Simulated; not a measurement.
# CoH (triplet): PBE, BLYP, r2SCAN, B97M-V, PBE0, B3LYP over vertical spin and charge gaps, def2-QZVPP, part 2 of 3

Gaussian basis; def2-QZVPP, all electrons in the functionals. Earlier steps stand in the parts before.

## 13. r2SCAN, charge 0, singlet

in.yaml

```yaml
crystal:
  periodic: [false, false, false]
  atoms:
    - {symbol: Co, position_ang: [0.000000, 0.000000, 0.000000]}
    - {symbol: H, position_ang: [0.000000, 0.000000, 1.524200]}
basis:
  gaussian: {orbitals: "def2-QZVPP.json"}
magnetization: {spin_polarized: true, initial_magnetization: 0}
hamiltonian: {xc: {name: r2SCAN}}
```

The run is started by

```console
$ dft run in.yaml --threads 2 --pin off --events-out ev --progress --plain --max-ram 24576MiB --backend cuda --devices 0, --max-vram 18GiB
```

What it wrote (excerpt; [...] marks lines left out):

```text
Functional definition: r2SCAN
  name "r2SCAN"
  cite "Furness, Kaplan, Ning, Perdew & Sun, J. Phys. Chem. Lett. 11, 8208 (2020) doi:10.1021/acs.jpclett.0c02405"
  cite "Furness, Kaplan, Ning, Perdew & Sun, J. Phys. Chem. Lett. 11, 9248 (2020) doi:10.1021/acs.jpclett.0c03077"
  parent r2scan
[...]
602 factors; their error is unknown
[...]
mean field -37641.50235053 eV, -1383.2996970554 hartree, gradient 3.0e-6 eV, S^2 1.013613; 15 other end points of the search recorded, 0 dependent functions left out
reference -37641.50237067 eV, -1383.2996977953 hartree; 14, 14 occupied and 116, 116 virtual orbitals, 602 factors
Total energy: -37641.50237067 eV, -1383.2996977953 hartree
```

Run time: 31 s. Hardware: 1 × H100 (card shared with other runs) with 2 threads of AMD EPYC 7R13, shared host; peak host memory 0.78 GiB.

From the report: ⟨S²⟩ of the determinant 1.014 (pure singlet: 0.00). The determinant is far from a pure spin state, so its energy mixes those of several spin states (harmless only where they are near-degenerate, as at dissociation).

From charge 0, triplet: +0.961 eV.

## 14. r2SCAN, charge 0, quintet

in.yaml, as its differences from that of step 13:

```diff
@@ -7,3 +7,3 @@
   gaussian: {orbitals: "def2-QZVPP.json"}
-magnetization: {spin_polarized: true, initial_magnetization: 0}
+magnetization: {spin_polarized: true, initial_magnetization: 4}
 hamiltonian: {xc: {name: r2SCAN}}
```

Launched as before.

What it wrote (excerpt; [...] marks lines left out):

```text
Functional definition: r2SCAN
  name "r2SCAN"
  cite "Furness, Kaplan, Ning, Perdew & Sun, J. Phys. Chem. Lett. 11, 8208 (2020) doi:10.1021/acs.jpclett.0c02405"
  cite "Furness, Kaplan, Ning, Perdew & Sun, J. Phys. Chem. Lett. 11, 9248 (2020) doi:10.1021/acs.jpclett.0c03077"
  parent r2scan
[...]
602 factors; their error is unknown
[...]
mean field -37641.45109825 eV, -1383.2978135689 hartree, gradient 3.7e-6 eV, S^2 6.003710; 16 other end points of the search recorded, 0 dependent functions left out
reference -37641.45111996 eV, -1383.2978143664 hartree; 16, 12 occupied and 114, 118 virtual orbitals, 602 factors
Total energy: -37641.45111996 eV, -1383.2978143664 hartree
```

Wall time 28 s (1 × H100 (card shared with other runs) with 2 threads of AMD EPYC 7R13, shared host); peak host memory 0.8 GiB.

From the report: ⟨S²⟩ of the determinant 6.004 (pure quintet: 6.00).

From charge 0, triplet: +1.012 eV.

## 15. r2SCAN, charge 1, doublet

in.yaml, as its differences from that of step 14:

```diff
@@ -7,3 +7,4 @@
   gaussian: {orbitals: "def2-QZVPP.json"}
-magnetization: {spin_polarized: true, initial_magnetization: 4}
+total_charge: 1
+magnetization: {spin_polarized: true, initial_magnetization: 1}
 hamiltonian: {xc: {name: r2SCAN}}
```

Launched as before.

What it wrote (excerpt; [...] marks lines left out):

```text
Functional definition: r2SCAN
  name "r2SCAN"
  cite "Furness, Kaplan, Ning, Perdew & Sun, J. Phys. Chem. Lett. 11, 8208 (2020) doi:10.1021/acs.jpclett.0c02405"
  cite "Furness, Kaplan, Ning, Perdew & Sun, J. Phys. Chem. Lett. 11, 9248 (2020) doi:10.1021/acs.jpclett.0c03077"
  parent r2scan
[...]
602 factors; their error is unknown
[...]
mean field -37633.64379218 eV, -1383.0109003626 hartree, gradient 4.2e-6 eV, S^2 1.559095; 19 other end points of the search recorded, 0 dependent functions left out
reference -37633.64380455 eV, -1383.0109008174 hartree; 14, 13 occupied and 116, 117 virtual orbitals, 602 factors
Total energy: -37633.64380455 eV, -1383.0109008174 hartree
```

Run time: 14 s. Hardware: 1 × H100 (card shared with other runs) with 2 threads of AMD EPYC 7R13, shared host; peak host memory 0.77 GiB.

From the report: ⟨S²⟩ of the determinant 1.559 (pure doublet: 0.75). The determinant is far from a pure spin state, so its energy mixes those of several spin states (harmless only where they are near-degenerate, as at dissociation).

From charge 0, triplet: +8.819 eV.

## 16. r2SCAN, charge 1, quartet

in.yaml, as its differences from that of step 15:

```diff
@@ -8,3 +8,3 @@
 total_charge: 1
-magnetization: {spin_polarized: true, initial_magnetization: 1}
+magnetization: {spin_polarized: true, initial_magnetization: 3}
 hamiltonian: {xc: {name: r2SCAN}}
```

Same command.

What it wrote (excerpt; [...] marks lines left out):

```text
Functional definition: r2SCAN
  name "r2SCAN"
  cite "Furness, Kaplan, Ning, Perdew & Sun, J. Phys. Chem. Lett. 11, 8208 (2020) doi:10.1021/acs.jpclett.0c02405"
  cite "Furness, Kaplan, Ning, Perdew & Sun, J. Phys. Chem. Lett. 11, 9248 (2020) doi:10.1021/acs.jpclett.0c03077"
  parent r2scan
[...]
602 factors; their error is unknown
[...]
mean field -37634.31910929 eV, -1383.0357178086 hartree, gradient 4.8e-6 eV, S^2 3.757346; 15 other end points of the search recorded, 0 dependent functions left out
reference -37634.31912248 eV, -1383.0357182935 hartree; 15, 12 occupied and 115, 118 virtual orbitals, 602 factors
Total energy: -37634.31912248 eV, -1383.0357182935 hartree
```

It took 27 s on 1 × H100 (card shared with other runs) with 2 threads of AMD EPYC 7R13, shared host; peak host memory 0.79 GiB.

From the report: ⟨S²⟩ of the determinant 3.757 (pure quartet: 3.75).

From charge 0, triplet: +8.144 eV.

## 17. B97M-V, charge 0, triplet

in.yaml

```yaml
crystal:
  periodic: [false, false, false]
  atoms:
    - {symbol: Co, position_ang: [0.000000, 0.000000, 0.000000]}
    - {symbol: H, position_ang: [0.000000, 0.000000, 1.524200]}
basis:
  gaussian: {orbitals: "def2-QZVPP.json"}
magnetization: {spin_polarized: true, initial_magnetization: 2}
hamiltonian: {xc: {name: B97M-V}}
```

Same command.

What it wrote (excerpt; [...] marks lines left out):

```text
Functional definition: B97M-V
  name "B97M-V"
  cite "Mardirossian & Head-Gordon, J. Chem. Phys. 142, 074111 (2015) doi:10.1063/1.4907719"
  cite "Becke, J. Chem. Phys. 107, 8554 (1997) doi:10.1063/1.475007"
  cite "Vydrov & Van Voorhis, J. Chem. Phys. 133, 244103 (2010) doi:10.1063/1.3521275"
  # Of w^i u^j: cxij and so on, Table III.
[...]
  gx(w, u) = cx00 + cx01*u + cx02*u^2 + (cx10 + cx11*u)*w
[...]
  gos(w, u) = cos00 + cos01*u + cos03*u^3 + cos10*w + cos32*w^3*u^2
[...]
      + integral(e_c_pw_mod_opposite_spin*gos(b97_w_opposite, b97_u_opposite)) + vv10(b, c)
602 factors; their error is unknown
[...]
mean field -37634.78581440 eV, -1383.0528689051 hartree, gradient 9.2e-6 eV, S^2 2.027220; 13 other end points of the search recorded, 0 dependent functions left out
reference -37634.78587085 eV, -1383.0528709797 hartree; 15, 13 occupied and 115, 117 virtual orbitals, 602 factors
Total energy: -37634.78587085 eV, -1383.0528709797 hartree
```

Run time: 22 s. Hardware: 1 × H100 (card shared with other runs) with 2 threads of AMD EPYC 7R13, shared host; peak host memory 0.83 GiB.

From the report: ⟨S²⟩ of the determinant 2.027 (pure triplet: 2.00).

## 18. B97M-V, charge 0, singlet

in.yaml, as its differences from that of step 17:

```diff
@@ -7,3 +7,3 @@
   gaussian: {orbitals: "def2-QZVPP.json"}
-magnetization: {spin_polarized: true, initial_magnetization: 2}
+magnetization: {spin_polarized: true, initial_magnetization: 0}
 hamiltonian: {xc: {name: B97M-V}}
```

Same command.

What it wrote (excerpt; [...] marks lines left out):

```text
Functional definition: B97M-V
  name "B97M-V"
  cite "Mardirossian & Head-Gordon, J. Chem. Phys. 142, 074111 (2015) doi:10.1063/1.4907719"
  cite "Becke, J. Chem. Phys. 107, 8554 (1997) doi:10.1063/1.475007"
  cite "Vydrov & Van Voorhis, J. Chem. Phys. 133, 244103 (2010) doi:10.1063/1.3521275"
  # Of w^i u^j: cxij and so on, Table III.
[...]
  gx(w, u) = cx00 + cx01*u + cx02*u^2 + (cx10 + cx11*u)*w
[...]
  gos(w, u) = cos00 + cos01*u + cos03*u^3 + cos10*w + cos32*w^3*u^2
[...]
      + integral(e_c_pw_mod_opposite_spin*gos(b97_w_opposite, b97_u_opposite)) + vv10(b, c)
602 factors; their error is unknown
[...]
mean field -37633.73897401 eV, -1383.0143982305 hartree, gradient 9.2e-6 eV, S^2 1.009005; 16 other end points of the search recorded, 0 dependent functions left out
reference -37633.73902956 eV, -1383.0144002718 hartree; 14, 14 occupied and 116, 116 virtual orbitals, 602 factors
Total energy: -37633.73902956 eV, -1383.0144002718 hartree
```

It took 56 s on 1 × H100 (card shared with other runs) with 2 threads of AMD EPYC 7R13, shared host; peak host memory 0.82 GiB.

From the report: ⟨S²⟩ of the determinant 1.009 (pure singlet: 0.00). The determinant is far from a pure spin state, so its energy mixes those of several spin states (harmless only where they are near-degenerate, as at dissociation).

From charge 0, triplet: +1.047 eV.

## 19. B97M-V, charge 0, quintet

in.yaml, as its differences from that of step 18:

```diff
@@ -7,3 +7,3 @@
   gaussian: {orbitals: "def2-QZVPP.json"}
-magnetization: {spin_polarized: true, initial_magnetization: 0}
+magnetization: {spin_polarized: true, initial_magnetization: 4}
 hamiltonian: {xc: {name: B97M-V}}
```

Launched as before.

What it wrote (excerpt; [...] marks lines left out):

```text
Functional definition: B97M-V
  name "B97M-V"
  cite "Mardirossian & Head-Gordon, J. Chem. Phys. 142, 074111 (2015) doi:10.1063/1.4907719"
  cite "Becke, J. Chem. Phys. 107, 8554 (1997) doi:10.1063/1.475007"
  cite "Vydrov & Van Voorhis, J. Chem. Phys. 133, 244103 (2010) doi:10.1063/1.3521275"
  # Of w^i u^j: cxij and so on, Table III.
[...]
  gx(w, u) = cx00 + cx01*u + cx02*u^2 + (cx10 + cx11*u)*w
[...]
  gos(w, u) = cos00 + cos01*u + cos03*u^3 + cos10*w + cos32*w^3*u^2
[...]
      + integral(e_c_pw_mod_opposite_spin*gos(b97_w_opposite, b97_u_opposite)) + vv10(b, c)
602 factors; their error is unknown
[...]
mean field -37633.80260882 eV, -1383.0167367665 hartree, gradient 2.1e-6 eV, S^2 6.004136; 12 other end points of the search recorded, 0 dependent functions left out
reference -37633.80267455 eV, -1383.0167391822 hartree; 16, 12 occupied and 114, 118 virtual orbitals, 602 factors
Total energy: -37633.80267455 eV, -1383.0167391822 hartree
```

Wall time 16 s (1 × H100 (card shared with other runs) with 2 threads of AMD EPYC 7R13, shared host); peak host memory 0.83 GiB.

From the report: ⟨S²⟩ of the determinant 6.004 (pure quintet: 6.00).

From charge 0, triplet: +0.983 eV.

## 20. B97M-V, charge 1, doublet

in.yaml, as its differences from that of step 19:

```diff
@@ -7,3 +7,4 @@
   gaussian: {orbitals: "def2-QZVPP.json"}
-magnetization: {spin_polarized: true, initial_magnetization: 4}
+total_charge: 1
+magnetization: {spin_polarized: true, initial_magnetization: 1}
 hamiltonian: {xc: {name: B97M-V}}
```

Same command.

What it wrote (excerpt; [...] marks lines left out):

```text
Functional definition: B97M-V
  name "B97M-V"
  cite "Mardirossian & Head-Gordon, J. Chem. Phys. 142, 074111 (2015) doi:10.1063/1.4907719"
  cite "Becke, J. Chem. Phys. 107, 8554 (1997) doi:10.1063/1.475007"
  cite "Vydrov & Van Voorhis, J. Chem. Phys. 133, 244103 (2010) doi:10.1063/1.3521275"
  # Of w^i u^j: cxij and so on, Table III.
[...]
  gx(w, u) = cx00 + cx01*u + cx02*u^2 + (cx10 + cx11*u)*w
[...]
  gos(w, u) = cos00 + cos01*u + cos03*u^3 + cos10*w + cos32*w^3*u^2
[...]
      + integral(e_c_pw_mod_opposite_spin*gos(b97_w_opposite, b97_u_opposite)) + vv10(b, c)
602 factors; their error is unknown
[...]
mean field -37625.78528755 eV, -1382.7221056440 hartree, gradient 6.5e-6 eV, S^2 1.469893; 19 other end points of the search recorded, 0 dependent functions left out
reference -37625.78533916 eV, -1382.7221075408 hartree; 14, 13 occupied and 116, 117 virtual orbitals, 602 factors
Total energy: -37625.78533916 eV, -1382.7221075408 hartree
```

It took 16 s on 1 × H100 (card shared with other runs) with 2 threads of AMD EPYC 7R13, shared host; peak host memory 0.82 GiB.

From the report: ⟨S²⟩ of the determinant 1.470 (pure doublet: 0.75). The determinant is far from a pure spin state, so its energy mixes those of several spin states (harmless only where they are near-degenerate, as at dissociation).

From charge 0, triplet: +9.001 eV.

## 21. B97M-V, charge 1, quartet

in.yaml, as its differences from that of step 20:

```diff
@@ -8,3 +8,3 @@
 total_charge: 1
-magnetization: {spin_polarized: true, initial_magnetization: 1}
+magnetization: {spin_polarized: true, initial_magnetization: 3}
 hamiltonian: {xc: {name: B97M-V}}
```

The command is unchanged.

What it wrote (excerpt; [...] marks lines left out):

```text
Functional definition: B97M-V
  name "B97M-V"
  cite "Mardirossian & Head-Gordon, J. Chem. Phys. 142, 074111 (2015) doi:10.1063/1.4907719"
  cite "Becke, J. Chem. Phys. 107, 8554 (1997) doi:10.1063/1.475007"
  cite "Vydrov & Van Voorhis, J. Chem. Phys. 133, 244103 (2010) doi:10.1063/1.3521275"
  # Of w^i u^j: cxij and so on, Table III.
[...]
  gx(w, u) = cx00 + cx01*u + cx02*u^2 + (cx10 + cx11*u)*w
[...]
  gos(w, u) = cos00 + cos01*u + cos03*u^3 + cos10*w + cos32*w^3*u^2
[...]
      + integral(e_c_pw_mod_opposite_spin*gos(b97_w_opposite, b97_u_opposite)) + vv10(b, c)
602 factors; their error is unknown
[...]
mean field -37626.71851594 eV, -1382.7564011549 hartree, gradient 7.4e-6 eV, S^2 3.763069; 14 other end points of the search recorded, 0 dependent functions left out
reference -37626.71857066 eV, -1382.7564031659 hartree; 15, 12 occupied and 115, 118 virtual orbitals, 602 factors
Total energy: -37626.71857066 eV, -1382.7564031659 hartree
```

Run time: 30 s. Hardware: 1 × H100 (card shared with other runs) with 2 threads of AMD EPYC 7R13, shared host; peak host memory 0.84 GiB.

From the report: ⟨S²⟩ of the determinant 3.763 (pure quartet: 3.75).

From charge 0, triplet: +8.067 eV.

## 22. PBE0, charge 0, triplet

in.yaml

```yaml
crystal:
  periodic: [false, false, false]
  atoms:
    - {symbol: Co, position_ang: [0.000000, 0.000000, 0.000000]}
    - {symbol: H, position_ang: [0.000000, 0.000000, 1.524200]}
basis:
  gaussian: {orbitals: "def2-QZVPP.json"}
magnetization: {spin_polarized: true, initial_magnetization: 2}
hamiltonian: {xc: {name: PBE0}}
output: {orbitals: {seedname: orbitals}}
```

Same command.

What it wrote (excerpt; [...] marks lines left out):

```text
Functional definition: PBE0
  name "PBE0"
  cite "Adamo & Barone, J. Chem. Phys. 110, 6158 (1999) doi:10.1063/1.478522"
  cite "Perdew, Burke & Ernzerhof, Phys. Rev. Lett. 77, 3865 (1996) doi:10.1103/PhysRevLett.77.3865"
  parent pbe
[...]
721 factors; their error is unknown
[...]
mean field -37636.47064593 eV, -1383.1147853218 hartree, gradient 9.0e-6 eV, S^2 2.044236; 8 other end points of the search recorded, 0 dependent functions left out
reference -37636.47067533 eV, -1383.1147864025 hartree; 15, 13 occupied and 115, 117 virtual orbitals, 721 factors
Total energy: -37636.47067533 eV, -1383.1147864025 hartree
```

It took 22 s on 1 × H100 (card shared with other runs) with 2 threads of AMD EPYC 7R13, shared host; peak host memory 0.78 GiB.

From the report: ⟨S²⟩ of the determinant 2.044 (pure triplet: 2.00).

(Part 2 of 3 ends here.)
